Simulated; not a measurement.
# Si(111) (Fd-3m bulk, slab 8 Å thick) with one adsorbed B per surface cell: relaxation and tunnelling images

The task: relax Si(111) (Fd-3m bulk, slab 8 Å thick) with one adsorbed B per surface cell and compute the vacuum tail of its states by energy, as an STM tip samples it, and see how charge moves on adsorption.

Computed with an electronic-structure code (DFT PBE, scalar-relativistic, plane waves, PAW, unless a step's input says otherwise).

## Step 1: The structure to begin with

It takes space group Cm (No. 8, monoclinic). Conventional cell: a = 6.652 Å, b = 3.840 Å, c = 26.675 Å, α = 90.00°, β = 90.00°, γ = 90.00°. Around Si (site symmetry m) lie 3 Si at 2.35 Å. Si (site symmetry m) has 4 Si at 2.35 Å as nearest neighbours. Si (site symmetry m) has 4 Si at 2.35 Å and 1 B at 2.65 Å as nearest neighbours. B (site symmetry m) has 1 Si at 1.96 Å as nearest neighbours.

As a file:

```cif
data_structure
_symmetry_space_group_name_H-M 'P 1'
_symmetry_Int_Tables_number 1
_cell_length_a 3.8403
_cell_length_b 3.8403
_cell_length_c 26.6750
_cell_angle_alpha 90.000
_cell_angle_beta 90.000
_cell_angle_gamma 120.000
_cell_volume 340.69
loop_
_atom_site_label
_atom_site_type_symbol
_atom_site_fract_x
_atom_site_fract_y
_atom_site_fract_z
_atom_site_occupancy
Si1 Si 0.33333 0.66667 0.33739 1
Si2 Si 0.00000 0.00000 0.36678 1
Si3 Si 0.00000 0.00000 0.45494 1
Si4 Si 0.66667 0.33333 0.48433 1
Si5 Si 0.66667 0.33333 0.57249 1
Si6 Si 0.33333 0.66667 0.60187 1
B1 B 0.00000 0.50000 0.66261 1
```

Slab cut from the bulk at the bulk's listed lattice constants, lower half held.

## Step 2: Relaxing the atoms

Input file input.yaml:

```yaml
crystal:
  lattice:
    - [3.8402545, 0.0, 0.0]
    - [-1.92012725, 3.32575796, 0.0]
    - [0.0, 0.0, 26.674997865]
  atoms:
    - { symbol: Si, position: [0.33333333, 0.66666667, 0.3373945912] }
    - { symbol: Si, position: [0.0, 0.0, 0.3667812368] }
    - { symbol: Si, position: [0.0, 0.0, 0.454941164] }
    - { symbol: Si, position: [0.66666667, 0.33333333, 0.4843278096] }
    - { symbol: Si, position: [0.66666667, 0.33333333, 0.5724877368] }
    - { symbol: Si, position: [0.33333333, 0.66666667, 0.6018743824] }
    - { symbol: B, position: [0.0, 0.5, 0.6626054088] }
basis:
  ecutwfc: 420
  fft_grid_basis: typed
kpoints:
  mp_grid: { grid: [9, 9, 1] }
hamiltonian:
  xc: pbe
scf:
  occupations: { method: gaussian, width: 0.1 }
output:
  forces: true
  eigenvalues: true
efield:
  axis: 3
  dipole_correction: true
  ramp_width: 0.04
relax:
  adjacent_minimum: "off"
  f_tol: 0.04
  max_steps: 40
  constraints: [{ sites: [0, 1, 2] }]
```

Started as:

```bash
$ dft run input.yaml --threads 4 --pin off --max-ram 8192MiB --backend cpu --events-out ev --progress --plain --runs-dir out
```

What it wrote, cut to the lines that bear on the results:

```text
Warning: RAYON_NUM_THREADS=4 ignored (pool sized by the plan → 4); use --threads N
[...]
Pseudopotentials: kind: paw
Pseudopotential: Si, paw, valence charge 4, recommended cutoff 420 eV (normal), Si.paw
Pseudopotential: B, paw, valence charge 3, recommended cutoff 420 eV (normal), B.paw
Functional definition: PBE
[...]
Crystal: 7 atoms, lattice volume = 340.687 Å³
Basis set: ecut = 420 eV, 6617 PW (Γ), exchange–correlation on 54×54×360 points (8 copies of the dense FFT grid, shifted against one another)
Bands: 21, of which v1, the nominal top of the filled ones, is band 14 counted from 1 (13 counted from 0)
Symmetry: 2 space group operations
Space group: Cm (ITA 8), of the structure as read, at distance tolerance 7.0e-5 Å
k-points: 25 of 81 (time reversal used)
[...]
SCF iter   1: F=—  HF=-3964.836991 eV  |F-HF|=—  |Δ(HF+E_count)|=         —  Δρ=3.61e-3  dr2=1.03e-1  ethr=1.77e-3  p=-0.073 e·Å  D=-3.86e-2 V/Å  ΔV_dip=1.03 eV  dr2_dipole=1.41e-2  V_vac-E_F(+/−)=6.02/4.99 eV  ⟨swp⟩=9.5  Hψ=3982  notcnv=0
[...]
relax step   1: F+E_penalty+E_count = -3964.82391244 eV  Δ(F+E_penalty+E_count) = +0.000e0 eV  max|allowed force component| = 9.841e-1 eV/Å  Δτ_max = 0.0000 Å  (7 SCF iters, dr2 threshold 4.00e-5 eV, accepted)
[...]
relax step   4: F+E_penalty+E_count = -3965.38657774 eV  Δ(F+E_penalty+E_count) = -2.603e-1 eV  max|allowed force component| = 1.164e0 eV/Å  Δτ_max = 0.1951 Å  (6 SCF iters, dr2 threshold 1.00e-4 eV, accepted)
[...]
Work function:   Φ+ = 4.3242 eV   Φ− = 5.0394 eV
Levels:          The Fermi level and band energies are counted from a zero that moves with the ramp; work functions are not
[...]
--- Forces (eV/Å), atoms counted from 1 ---
  atom   1  Si     0.00416631     0.00240542     0.43135437
  atom   2  Si     0.00337636     0.00194934    -0.67641154
  atom   3  Si     0.00252756     0.00145929     0.23967757
  atom   4  Si     0.00020948     0.00012094    -0.00500635
  atom   5  Si    -0.00784109    -0.00452706     0.00792426
  atom   6  Si    -0.00988990    -0.00570994     0.00824814
  atom   7  B      0.00741137     0.00427896    -0.00591721
[...]
--- Band table (eV; the first three rows and the last of 25) ---
  k-point 0: bands = ["-12.2899", "-11.8007", "-10.6880", "-8.0610", "-5.6913", "-3.7847", "-2.2346", "-2.2150", "-1.5091", "-1.4994", "-0.6512", "-0.5960", "-0.5926", "-0.1896", "1.2203", "1.3905", "1.7825", "1.7984", "2.4927", "2.6823", "2.7240"]
[...]
--- Relaxed structure (12 steps of the walk, 12 accepted, 0 SCFs on fresh bases) ---
  F+E_penalty+E_count = -3966.73610988 eV   max|allowed force component| = 9.890e-3 eV/Å
  atoms:
    - { symbol: Si, position: [0.3333333299999999, 0.6666666649999998, 0.3373945911999999] }
    - { symbol: Si, position: [0.0, 0.0, 0.36678123679999997] }
    - { symbol: Si, position: [0.0, 0.0, 0.45494116399999995] }
    - { symbol: Si, position: [0.6666583724508177, 0.3333291862254089, 0.4845095656900994] }
    - { symbol: Si, position: [0.6899844700773983, 0.3449922350386991, 0.5710755636924992] }
    - { symbol: Si, position: [0.34816055410350005, 0.6740802770517497, 0.6464939538555097] }
    - { symbol: B, position: [-0.32081429162714337, 0.33959285418642826, 0.6452870392427735] }
```

It took 48 s on 4 threads of Intel Xeon Platinum 8488C (Sapphire Rapids), shared host; peak memory 0.72 GiB.

Relaxation path:

```csv
step,E - E(step 1) (eV/cell),largest force component (eV/Å)
1,0.0000,0.9841
2,-0.1384,0.6574
3,-0.3024,0.7901
4,-0.5627,1.1635
5,-0.9724,1.3244
6,-1.3829,1.2764
7,-1.7073,0.9689
8,-1.8610,0.3516
9,-1.9055,0.1335
10,-1.9055,0.2090
11,-1.9122,0.0099
12,-1.9122,0.0099
```

Step 1 is the start.

A dipole layer in the vacuum cancels the field that periodic copies would set up if the slab's two faces differ.

Atoms 1, 2, 3, counted from 1, stay fixed.

This gives work function 4.32 eV (top face), 5.04 eV (bottom face); dipole along +c 0.050 e·Å per cell.

## Step 3: Densities by energy window

The windows are in eV from the zero of bias; a denser mesh resolves them.

Input file input.yaml:

```yaml
crystal:
  lattice:
    - [3.8402545, 0.0, 0.0]
    - [-1.92012725, 3.32575796, 0.0]
    - [0.0, 0.0, 26.674997865]
  atoms:
    - { symbol: Si, position: [0.3333333295, 0.6666666645, 0.3373945912] }
    - { symbol: Si, position: [0.0, 0.0, 0.3667812368] }
    - { symbol: Si, position: [0.0, 0.0, 0.454941164] }
    - { symbol: Si, position: [0.6666583725, 0.3333291858, 0.4845095657] }
    - { symbol: Si, position: [0.6899844701, 0.3449922346, 0.5710755637] }
    - { symbol: Si, position: [0.3481605537, 0.6740802766, 0.6464939539] }
    - { symbol: B, position: [-0.3208142921, 0.3395928542, 0.6452870392] }
basis:
  ecutwfc: 420
  fft_grid_basis: typed
kpoints:
  mp_grid: { grid: [21, 21, 1] }
hamiltonian:
  xc: pbe
scf:
  occupations: { method: gaussian, width: 0.1 }
output:
  forces: true
  eigenvalues: true
  band_densities:
    - { e_range: [-2.0, -1.0] }
    - { e_range: [-1.0, -0.5] }
    - { e_range: [-0.5, -0.25] }
    - { e_range: [-0.25, 0.0] }
    - { e_range: [0.0, 0.25] }
    - { e_range: [0.25, 0.5] }
    - { e_range: [0.5, 1.0] }
    - { e_range: [1.0, 1.5] }
  band_residual_tolerance: 1.0e-05
  write_potential: true
  elf: true
  write_density: true
  volumetric_format: npy
efield:
  axis: 3
  dipole_correction: true
  ramp_width: 0.04
checkpoint:
  read: start.run
  write: ck
  compress: false
  write_wavefunctions: false
  write_every: 100000
```

Started as:

```bash
$ dft run input.yaml --threads 4 --pin off --max-ram 8192MiB --backend cpu --events-out ev --progress --plain --runs-dir out
```

What it wrote:

```text
Warning: RAYON_NUM_THREADS=4 ignored (pool sized by the plan → 4); use --threads N
Engine: dft, x86_64-unknown-linux-gnu
[... 4 set-up lines as earlier in the session ...]
  parameter kappa = 0.804
  parameter beta = 0.06672455060314922
  exchange = pbe_x(kappa = kappa, mu = beta*pi^2/3)
  correlation = pbe_c(beta = beta)
Crystal: 7 atoms, lattice volume = 340.687 Å³
Basis set: ecut = 420 eV, 6617 PW (Γ), exchange–correlation on 54×54×360 points (8 copies of the dense FFT grid, shifted against one another)
Bands: 21, of which v1, the nominal top of the filled ones, is band 14 counted from 1 (13 counted from 0)
[... 2 set-up lines as earlier in the session ...]
k-points: 121 of 441 (time reversal used)
Non-local potential: Si, projectors of the file, l = 0: 2, l = 1: 2, l = 2: 2
Non-local potential: B, projectors of the file, l = 0: 2, l = 1: 2, l = 2: 1
PAW form: soft (Blöchl's): semilocal exchange-correlation on the pseudo side does not see the compensation charge
PAW one-centre angular grid: Si, 110 points (default); XC on 64 Gauss nodes
PAW one-centre angular grid: B, 110 points (default); XC on 64 Gauss nodes
Initial density: read from a saved state, or passed on in memory by an earlier SCF of this step, an earlier step, the calling program or the single point that the run made first
Initial wavefunctions: pseudopotential atomic-orbital guess
Functional: x = pbe(κ = 0.804, μ = 0.2195149727645171), c = pbe(β = 0.06672455060314922)
iter 1 solved again at ethr=9.04e-6 eV; its pass at ethr=3.10e-3 eV (dr2=2.44e-3 eV) is discarded
SCF iter   1: F=—  HF=-3966.732166 eV  |F-HF|=—  |Δ(HF+E_count)|=         —  Δρ=1.39e-4  dr2=2.17e-3  ethr=9.04e-6  p=0.050 e·Å  D=2.68e-2 V/Å  ΔV_dip=-0.71 eV  dr2_dipole=1.07e-3  V_vac-E_F(+/−)=4.32/5.03 eV  ⟨swp⟩=2.3  Hψ=24456  notcnv=0
efield: sawtooth ramp at fractional position 0.9800 (handed on by an earlier solve), width 0.0400; the density the first Hamiltonian is built on has a dipole p = 0.050 e·Å; the dipole correction subtracts the counter field D = 2.68e-2 V/Å, which shifts the + side's vacuum level by -0.71 eV against the − side's; the planar-averaged density in the ramp window peaks in size at 5.9e-8 e/Å³
preconditioner: auto → LDOS  [metal: Δε(μ)=0.008 eV  Ē_g=7.353 eV  σ=0.100 eV  W_gap=0.05  n_scr=14 (ndim 8)  ℏωp=10.5 eV  f_vac=0.529  D(μ)=3.84/eV (n_scr^D=12)  β→1.0]
SCF iter   2: F=—  HF=-3966.732098 eV  |F-HF|=—  |Δ(HF+E_count)|=   6.75e-5  Δρ=4.89e-5  dr2=7.76e-5  ethr=8.02e-6  p=0.051 e·Å  D=2.72e-2 V/Å  ΔV_dip=-0.73 eV  dr2_dipole=8.40e-6  V_vac-E_F(+/−)=4.31/5.04 eV  ⟨swp⟩=1.0  Hψ=2541  notcnv=0
SCF iter   3: F=—  HF=-3966.732098 eV  |F-HF|=—  |Δ(HF+E_count)|=   9.34e-8  Δρ=1.92e-5  dr2=2.07e-5  ethr=2.87e-7  p=0.052 e·Å  D=2.74e-2 V/Å  ΔV_dip=-0.73 eV  dr2_dipole=1.22e-5  V_vac-E_F(+/−)=4.31/5.04 eV  ⟨swp⟩=1.7  Hψ=2839  notcnv=0
SCF iter   4: F=—  HF=-3966.732098 eV  |F-HF|=—  |Δ(HF+E_count)|=   6.25e-7  Δρ=8.59e-6  dr2=2.90e-6  ethr=7.68e-8  p=0.052 e·Å  D=2.76e-2 V/Å  ΔV_dip=-0.74 eV  dr2_dipole=1.02e-6  V_vac-E_F(+/−)=4.31/5.05 eV  ⟨swp⟩=1.1  Hψ=2629  notcnv=0
SCF iter   5: F=—  HF=-3966.732097 eV  |F-HF|=—  |Δ(HF+E_count)|=   2.22e-7  Δρ=3.58e-6  dr2=2.45e-7  ethr=1.08e-8  p=0.052 e·Å  D=2.77e-2 V/Å  ΔV_dip=-0.74 eV  dr2_dipole=2.42e-8  V_vac-E_F(+/−)=4.31/5.05 eV  ⟨swp⟩=2.8  Hψ=3626  notcnv=0
SCF iter   6: F=-3966.732097 eV  HF=-3966.732097 eV  |F-HF|=2.59e-9  |Δ(HF+E_count)|=   4.36e-8  Δρ=1.78e-6  dr2=3.35e-8  ethr=3.70e-10  p=0.052 e·Å  D=2.77e-2 V/Å  ΔV_dip=-0.74 eV  dr2_dipole=8.54e-10  V_vac-E_F(+/−)=4.31/5.05 eV  ⟨swp⟩=21.6  Hψ=26627  notcnv=0
SCF 1 converged in 6 iterations: F = -3966.732097 eV  dr2 = 3.35e-8
WARN: The output density's exchange-correlation potential varies sharply where the density is thin. Do not read a vacuum level from v_tot or v_xc, or from such a field of the output density. On a cell that repeats whose density bears no net charge and no dipole along the vacuum's axis use v_es (v_loc + v_h of the components); under efield.dipole_correction with no amplitude use v_es + v_field, which holds any external_charges[].barrier, or the levels of the report's work_function block, which leave it out; under a non-zero efield.amplitude the vacuum is tilted and has no level; on a cell that repeats and bears such a dipole with no correction it is tilted too, and efield.dipole_correction with no amplitude gives each side of its ramp a level where efield: is served; in a cell that repeats whose density bears a net charge (total_charge, or a fill off its count) it is curved and has none; of a slab under crystal.periodic whose density bears no net charge use v_es, which has a level on each side, short of where the two are joined; of another it falls or rises all the way out and has none; of a slab beside external_charges read slab_vacuum_level instead, which it has where they leave it neutral. The grid or the basis barely resolves most such structure, and the values can differ between equally converged runs; as a rule a tighter scf.convergence.dr2_threshold does not remove it. Where the density itself ripples (under the LDA too) a higher basis.ecutwfc lessens it. The files hold the spikes' plane waves up to the density's cutoff. Files: v_tot_of_output_density and the like, and their columns of v_z.tsv (output.write_potential); v_xc_of_output_density and the like, and their columns of v_comp_z.tsv (output.write_potential_components). Measured: with its Gaussian average of σ = 0.25 Å subtracted twice, the exchange-correlation potential is over 0.1 eV at 1 of the grid points where the equally averaged density (valence and model cores) is under 1e-3 e/Å³, and 0.147 eV at the most among them, at an averaged density of 1.6e-8 e/Å³. The input density's (outcome.potential() and, of a run that writes arrays, v_tot and v_xc) is over 0.1 eV, so measured, at 29 points of its own thin density, 0.208 eV at the most. See output.write_potential in the manual, Limitations
SCF converged after 6 iterations
Free energy (F): -3966.732097 eV
Harris-Foulkes:  -3966.732097 eV  (|F-HF|=2.59e-9)
Internal energy: -3966.712892 eV  (E = F + TS)
E sigma→0 (E₀):  -3966.722495 eV
Entropy (-TS):   -0.019206 eV (-2.744 meV/atom)
Fermi energy:    -0.425454 eV
Dipole field:    D = 0.027747 V/Å  (p = 0.052242 e·Å, saw-weighted, corrected)
Work function:   Φ+ = 4.3123 eV   Φ− = 5.0525 eV
Levels:          The Fermi level and band energies are counted from a zero that moves with the ramp; work functions are not
--- Per-component energies (eV) ---
  E_band       = -146.884795
  E_kinetic    = 275.084232
  E_local      = -8393.067720  (includes V_loc(G=0)·N_el)
  E_nonlocal   = 166.068558
  E_hartree    = 4065.037090
  E_xc         = -356.396692
  E_vxc        = -309.283004  (∫ρ·V_xc dr)
  E_paw        = -3153.470746  (= ΣΔE_a)
  E_vpaw       = -15.863122  (= ΣTr[D̂ρ^β])
  E_aug_tail   = 0.000036  (compensation charges beyond the density's cutoff)
  E_efield     = 0.000725  (sawtooth field / dipole correction)
  E_vefield    = 0.089792  (∫n·V_field dr)
  E_ewald      = 3430.031625
  E_smearing   = -0.019206  (= −TS)
  E_closure    = 0.000000  (closes the sum)
  Σ components = -3966.732097   (vs F -3966.732097, Δ=0.00e0)
--- Forces (eV/Å), atoms counted from 1 ---
  atom   1  Si     0.00477940     0.00275939     0.41032834
  atom   2  Si     0.00287080     0.00165746    -0.67801207
  atom   3  Si     0.00187196     0.00108077     0.24626967
  atom   4  Si     0.00019471     0.00011242    -0.01743594
  atom   5  Si    -0.00744989    -0.00430119     0.02220302
  atom   6  Si    -0.00905026    -0.00522517     0.01729052
  atom   7  B      0.00677776     0.00391314    -0.00064446
  max |Σ_I F_I| component: 5.52e-6 eV/Å
--- Band table (eV; the first three rows and the last of 121) ---
  k-point 0: bands = ["-12.2991", "-11.8096", "-10.6909", "-8.0710", "-5.6983", "-3.7916", "-2.2484", "-2.2290", "-1.5138", "-1.5041", "-0.6554", "-0.5980", "-0.5945", "-0.2019", "1.2151", "1.3827", "1.7730", "1.7885", "2.4913", "2.6720", "2.7127"]
  k-point 1: bands = ["-12.2742", "-11.7844", "-10.6648", "-8.0532", "-5.6876", "-3.7901", "-2.4811", "-2.2763", "-1.7547", "-1.5653", "-0.8286", "-0.6404", "-0.5977", "-0.0261", "1.2569", "1.4852", "1.7320", "1.7990", "2.5937", "2.6875", "2.7869"]
  k-point 2: bands = ["-12.1999", "-11.7089", "-10.5870", "-8.0013", "-5.6606", "-3.8045", "-2.9827", "-2.3942", "-2.3042", "-1.7214", "-1.3600", "-0.7624", "-0.5262", "0.3212", "1.0760", "1.5524", "1.8097", "1.9230", "2.5552", "2.8728", "3.0232"]
  k-point 120: bands = ["-10.3796", "-9.7317", "-8.8899", "-8.1266", "-7.6587", "-6.9499", "-5.6787", "-3.8293", "-3.6263", "-3.1139", "-2.9330", "-2.2963", "-2.0791", "-0.6023", "0.3057", "0.7971", "1.0514", "1.2662", "1.7480", "2.3101", "3.1134"]
--- Band densities, each state counted as filled ---
  window                                       electrons  max residual (eV)  cut levels
  e_range: [-2, -1]                             2.775510             3.5e-9           0
  e_range: [-1, -0.5]                           0.653061             3.5e-9           0
  e_range: [-0.5, -0.25]                        0.417234             3.4e-9           0
  e_range: [-0.25, 0]                           1.356009             4.9e-9           0
  e_range: [0, 0.25]                            0.575964             4.5e-6           0
  e_range: [0.25, 0.5]                          0.417234             3.4e-6           0
  e_range: [0.5, 1]                             1.043084             3.4e-6           0
  e_range: [1, 1.5]                             1.369615             3.4e-6           0
```

Run time: 24 s. Hardware: 4 threads of Intel Xeon Platinum 8488C (Sapphire Rapids), shared host; peak memory 1.1 GiB.

This gives work function 4.31 eV (top face), 5.05 eV (bottom face); dipole along +c 0.052 e·Å per cell.

band_densities.tsv:

```
# window	n_electrons	max_residual_ev	n_cut_levels
# fermi_ev = -0.425454
# range_zeros_ev = -0.425454
# range_zeros_ev: from where a range's energies are measured, in spin up and in spin down where the run solves two channels
e_range_-2_-1	2.775510	3.526e-9	0
e_range_-1_-0.5	0.653061	3.500e-9	0
e_range_-0.5_-0.25	0.417234	3.443e-9	0
e_range_-0.25_0	1.356009	4.905e-9	0
e_range_0_0.25	0.575964	4.474e-6	0
e_range_0.25_0.5	0.417234	3.351e-6	0
e_range_0.5_1	1.043084	3.435e-6	0
e_range_1_1.5	1.369615	3.421e-6	0
```

(Part 1 of 2 ends here.)
